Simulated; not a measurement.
# In₂O₃: energy over two strains

How does the energy of In2O3 (R-3c, No. 167; 10 atoms in the cell) change over two coordinates at once? A grid of runs gives the map.

Computed with an electronic-structure code (DFT PBEsol, scalar-relativistic, plane waves, PAW, unless a step's input says otherwise).

## 1. Starting point

Symmetry: R-3c, No. 167, trigonal system. Conventional cell: a = 5.487 Å, b = 5.487 Å, c = 14.510 Å, α = 90.00°, β = 90.00°, γ = 120.00°. In (site symmetry 3) has 6 O at 2.12 to 2.26 Å as nearest neighbours. Around O (site symmetry 2) lie 4 In at 2.12 to 2.26 Å.

Coordinates:

```
In O
1.0
     2.74350    1.58396    4.83667
    -2.74350    1.58396    4.83667
     0.00000   -3.16792    4.83667
In O
4 6
Cartesian
  0.0000 0.0000 5.1846
  0.0000 0.0000 2.0704
  0.0000 0.0000 9.3254
  0.0000 0.0000 12.4396
  -1.1084 1.5840 8.4642
  -0.8176 -1.7519 8.4642
  1.9259 0.1679 8.4642
  1.1084 -1.5840 6.0458
  0.8176 1.7519 6.0458
  -1.9259 -0.1679 6.0458
```

The structure comes from the Crystallography Open Database.

## 2. Probe: one point at the start

Contents of input.yaml:

```yaml
crystal:
  lattice:
    - [2.7434996989, 1.5839602897, 4.83667]
    - [-2.7434996989, 1.5839602897, 4.83667]
    - [0.0, -3.1679205794, 4.83667]
  atoms:
    - { symbol: In, position: [0.35731, 0.35731, 0.35731] }
    - { symbol: In, position: [0.14269, 0.14269, 0.14269] }
    - { symbol: In, position: [0.64269, 0.64269, 0.64269] }
    - { symbol: In, position: [0.85731, 0.85731, 0.85731] }
    - { symbol: O, position: [0.548, 0.952, 0.25] }
    - { symbol: O, position: [0.25, 0.548, 0.952] }
    - { symbol: O, position: [0.952, 0.25, 0.548] }
    - { symbol: O, position: [0.452, 0.048, 0.75] }
    - { symbol: O, position: [0.75, 0.452, 0.048] }
    - { symbol: O, position: [0.048, 0.75, 0.452] }
basis:
  ecutwfc: 520.0
kpoints:
  mp_grid: { grid: [6, 6, 6] }
hamiltonian:
  xc: pbesol
scf:
  occupations: { method: gaussian, width: 0.1 }
output:
  forces: true
  stress: true
  eigenvalues: true
```

Launch:

```bash
dft run input.yaml --threads 2 --pin off --max-ram 4096MiB --backend cpu --events-out ev --progress --plain --runs-dir out
```

The program printed (excerpt; [...] marks lines left out):

```text
[...]
SCF converged after 7 iterations
Free energy (F): -25467.616585 eV
[...]
E sigma→0 (E₀):  -25467.616585 eV
Fermi energy:    9.451437 eV
[...]
--- Forces (eV/Å), atoms counted from 1 ---
  atom   1  In     0.00000000    -0.00000000    -0.05625902
  atom   2  In     0.00000000     0.00000000     0.05625902
  atom   3  In    -0.00000000    -0.00000000     0.05625902
  atom   4  In    -0.00000000     0.00000000    -0.05625902
  atom   5  O     -0.15997731    -0.00000000     0.00000000
  atom   6  O      0.07998866    -0.13854442    -0.00000000
  atom   7  O      0.07998866     0.13854442     0.00000000
  atom   8  O      0.15997731    -0.00000000    -0.00000000
[...]
--- Stress (GPa, compression-positive) ---
        2.323984       0.000000       0.000000
        0.000000       2.323984       0.000000
        0.000000       0.000000       1.378639
  P = ⅓ Tr σ = 2.0089 GPa (20.089 kbar)
--- Band table (eV; the first three rows and the last of 32) ---
[...]
```

Run time: 6.8 s. Hardware: 2 threads of Intel Xeon Platinum 8375C at 2.90GHz (Ice Lake), shared host; peak memory 0.63 GiB.

The probe gives pressure 2.0 GPa, largest force 0.16 eV/Å, gap on this mesh 1.20 eV.

(Continued in part 2 of 4.)
